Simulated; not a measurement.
**C₂H₈FNSi: trial inputs and their diagnosis**

Aim: try 3 inputs for C₂H₈FNSi as typed, read how each ends, and find what has to change.

The runs use an electronic-structure code, Gaussian basis; the settings change from run to run.

## (1) The relaxed structure

An earlier PBE0-D4 in a triple-zeta def2 set relaxation fixed the geometry.

SMILES `C[Si](C)(N)F`, 13 atoms, charge 0, spin multiplicity 1.

Atoms are counted from 1 here; the program's logs count them from 0.

Bond lengths: C1–Si2 1.856 Å, C1–H6 1.092 Å, C1–H7 1.093 Å, C1–H8 1.093 Å, Si2–C3 1.856 Å, Si2–N4 1.707 Å, Si2–F5 1.615 Å, C3–H9 1.092 Å, C3–H10 1.093 Å, C3–H11 1.092 Å, N4–H12 1.007 Å, N4–H13 1.007 Å. Angles: Si2–C1–H6 111.1°, Si2–C1–H7 110.7°, Si2–C1–H8 111.0°, H6–C1–H7 108.4°, H6–C1–H8 108.1°, H7–C1–H8 107.5°, C1–Si2–C3 114.8°, C1–Si2–N4 108.9°, C1–Si2–F5 106.0°, C3–Si2–N4 108.9°, C3–Si2–F5 106.0°, N4–Si2–F5 112.3°, Si2–C3–H9 111.1°, Si2–C3–H10 110.9°, Si2–C3–H11 110.7°, H9–C3–H10 108.1°, H9–C3–H11 108.4°, H10–C3–H11 107.5° and more.

## (2) Input 1

in.yaml

```yaml
crystal:
  periodic: [false, false, false]
  atoms:
    - {symbol: C, position_ang: [-1.770048, -0.013094, -0.442067]}
    - {symbol: Si, position_ang: [0.294365, 0.094807, -0.217337]}
    - {symbol: C, position_ang: [0.919010, -1.242164, -0.105921]}
    - {symbol: N, position_ang: [0.585945, 1.365146, 1.311399]}
    - {symbol: F, position_ang: [0.794495, 1.114857, -1.458473]}
    - {symbol: H, position_ang: [-1.751814, -0.635862, 0.143246]}
    - {symbol: H, position_ang: [-1.923891, -0.535817, -1.322652]}
    - {symbol: H, position_ang: [-2.247580, 1.001325, -0.673478]}
    - {symbol: H, position_ang: [0.814465, -1.869816, 0.881653]}
    - {symbol: H, position_ang: [2.305515, -0.788474, 0.158320]}
    - {symbol: H, position_ang: [1.204217, -1.619419, -0.800475]}
    - {symbol: H, position_ang: [-0.457268, 2.275926, 1.107355]}
    - {symbol: H, position_ang: [0.965734, 1.169212, 1.579041]}
basis:
  gaussian: {orbitals: x2c-TZVPPall, final_grid: {core_spheres: 5, valence_spheres: 4, degree: 11}}
hamiltonian: {xc: {name: wB97}}
relax: {f_tol: 0.001, max_steps: 2}
output: {forces: true}
```

The run is started by

```bash
$ dft run in.yaml --threads 4 --pin off --events-out ev --progress --plain --max-ram 10444MiB
```

What it wrote:

```text
Functional definition: wB97
  name "wB97"
  cite "Chai & Head-Gordon, J. Chem. Phys. 128, 084106 (2008) doi:10.1063/1.2834918"
  cite "Becke, J. Chem. Phys. 107, 8554 (1997) doi:10.1063/1.475007"
  parameter omega = 0.4/bohr
  parameter cx1 = 1.13116
  parameter cx2 = -2.74915
  parameter cx3 = 12.0900
  parameter cx4 = -5.71642
  parameter css1 = -2.55352
  parameter css2 = 11.8926
  parameter css3 = -26.9452
  parameter css4 = 17.0927
  parameter cos1 = 3.99051
  parameter cos2 = -17.0066
  parameter cos3 = 1.07292
  parameter cos4 = 8.88211
  # The coefficients of nought are those of the uniform gas.
  exchange = spin_sum(e_x_unif_sr(omega)*poly(b97_u_x, 1, cx1, cx2, cx3, cx4)) + exact_x_lr(omega)
  correlation = spin_sum(e_c_pw_same_spin*poly(b97_u_same, 1, css1, css2, css3, css4))
      + integral(e_c_pw_opposite_spin*poly(b97_u_opposite, 1, cos1, cos2, cos3, cos4))
1445 factors; their error is unknown
632 factors; integrals over basis functions are off by at most 1.7e-6 eV
mean field evaluation 1: about -14262.8044 eV, gradient 9.7e1 eV
mean field evaluation 2: about -14261.3744 eV, gradient 9.7e1 eV
mean field evaluation 4: about -14280.5088 eV, gradient 5.2e0 eV
mean field evaluation 8: about -14280.5599 eV, gradient 1.2e0 eV
mean field evaluation 16: about -14280.5349 eV, gradient 9.5e-3 eV
mean field -14280.53488586 eV, -524.7999773613 hartree, gradient 8.5e-5 eV, S^2 0.000000; 0 other end points of the search recorded, 0 dependent functions left out
the calculation of the forces begins
reference -14280.53488003 eV, -524.7999771467 hartree; 25, 25 occupied and 253, 253 virtual orbitals, 1445 factors
relax step   1: F+E_penalty+E_count = -14280.53488586 eV  Δ(F+E_penalty+E_count) = +0.000e0 eV  max|allowed force component| = 1.295e2 eV/Å  Δτ_max = 0.0000 Å  (38 SCF iters, accepted)
these checks for a lower state are left out or cut short: starts, cluster_reference, orbital_swaps, neighbouring_geometries, increment
1445 factors; their error is unknown
632 factors; integrals over basis functions are off by at most 1.5e-6 eV
mean field -14306.21245704 eV, -525.7436106971 hartree, gradient 1.5e-5 eV, S^2 0.000000; 0 other end points of the search recorded, 0 dependent functions left out
the calculation of the forces begins
reference -14306.21245121 eV, -525.7436104829 hartree; 25, 25 occupied and 253, 253 virtual orbitals, 1445 factors
relax step   2: F+E_penalty+E_count = -14306.21245704 eV  Δ(F+E_penalty+E_count) = -2.568e1 eV  max|allowed force component| = 1.726e1 eV/Å  Δτ_max = 0.1958 Å  (48 SCF iters, accepted)
Error: geometry relaxation did not converge after 2 steps: max|allowed force component| = 1.73e1 eV/Å (threshold 1.0e-3). Raise `relax.max_steps` over both its present limit and 2, loosen `relax.f_tol`, or start from a geometry closer to equilibrium. Where this run's directory can be resumed (`checkpoint.write`), a resume goes on for up to `relax.max_steps` more
```

Wall time 7 s (4 threads of Intel Xeon at 2.80GHz, shared host); peak memory 0.73 GiB.

Diagnosis: It stopped unconverged. The relaxation is allowed too few steps for its threshold. The start was also shaken off the relaxed geometry, so there is far to go. Fix: raise relax.max_steps.

## (3) Input 2

in.yaml

```yaml
crystal:
  periodic: [false, false, false]
  atoms:
    - {symbol: C, position_ang: [-1.641195, 0.055540, -0.503504]}
    - {symbol: Si, position_ang: [0.176842, 0.301660, -0.223712]}
    - {symbol: C, position_ang: [1.159170, -1.265219, -0.068667]}
    - {symbol: N, position_ang: [0.398827, 1.235961, 1.187290]}
    - {symbol: F, position_ang: [0.732735, 1.046004, -1.544463]}
    - {symbol: H, position_ang: [-2.089598, -0.518648, 0.310205]}
    - {symbol: H, position_ang: [-1.819884, -0.477403, -1.440313]}
    - {symbol: H, position_ang: [-2.160500, 1.015692, -0.567187]}
    - {symbol: H, position_ang: [0.792584, -1.878744, 0.757215]}
    - {symbol: H, position_ang: [2.215296, -1.048085, 0.113122]}
    - {symbol: H, position_ang: [1.098100, -1.852736, -0.987696]}
    - {symbol: H, position_ang: [-0.173964, 2.044164, 1.368531]}
    - {symbol: H, position_ang: [1.311587, 1.341816, 1.599168]}
basis:
  gaussian: {orbitals: def2-TZVPPP, final_grid: {core_spheres: 5, valence_spheres: 4, degree: 11}}
hamiltonian: {xc: {name: B2PLYP}}
```

Launched as before.

What it wrote:

```text
Error: <dir> can't be read: No such file or directory (os error 2)
```

It took 0.05 s on 4 threads of Intel Xeon at 2.80GHz, shared host.

**Diagnosis.** Nothing was computed: the input was turned down at the start. The line that matters: «<dir> can't be read: No such file or directory (os error 2)» The program finds no basis under the name given. The cure: name a listed orbital basis.

## (4) Input 3

in.yaml

```yaml
crystal:
  periodic: [false, false, false]
  atoms:
    - {symbol: C, position_ang: [-1.641195, 0.055540, -0.503504]}
    - {symbol: Si, position_ang: [0.176842, 0.301660, -0.223712]}
    - {symbol: C, position_ang: [1.159170, -1.265219, -0.068667]}
    - {symbol: N, position_ang: [0.398827, 1.235961, 1.187290]}
    - {symbol: F, position_ang: [0.732735, 1.046004, -1.544463]}
    - {symbol: H, position_ang: [-2.089598, -0.518648, 0.310205]}
    - {symbol: H, position_ang: [-1.819884, -0.477403, -1.440313]}
    - {symbol: H, position_ang: [-2.160500, 1.015692, -0.567187]}
    - {symbol: H, position_ang: [0.792584, -1.878744, 0.757215]}
    - {symbol: H, position_ang: [2.215296, -1.048085, 0.113122]}
    - {symbol: H, position_ang: [1.098100, -1.852736, -0.987696]}
    - {symbol: H, position_ang: [-0.173964, 2.044164, 1.368531]}
    - {symbol: H, position_ang: [1.311587, 1.341816, 1.599168]}
basis:
  gaussian: {orbitals: aug-pcseg-2}
hamiltonian: {xc: {name: wB97M-V}, dispersion: rvv10}
output: {forces: true}
```

Launched as before.

What it wrote:

```text
Error: invalid value for `hamiltonian.dispersion`: this functional's text states its nonlocal part
```

It took 0.05 s on 4 threads of Intel Xeon at 2.80GHz, shared host.

**Diagnosis.** Refused before any calculation. The dispersion term doesn't go with the functional. Fix: leave the dispersion key out, since this functional holds its own nonlocal correlation.

## (5) How the tries ended

```
input                level          ended                                                      cause    time
    1    wB97/x2c-TZVPPall  not converged  the relaxation is allowed too few steps for its threshold     7 s
    2   B2PLYP/def2-TZVPPP        refused            the program finds no basis under the name given  0.05 s
    3  wB97M-V/aug-pcseg-2        refused         the dispersion term doesn't go with the functional  0.05 s
```

1 not converged, 2 refused. A refusal costs next to no computing time.
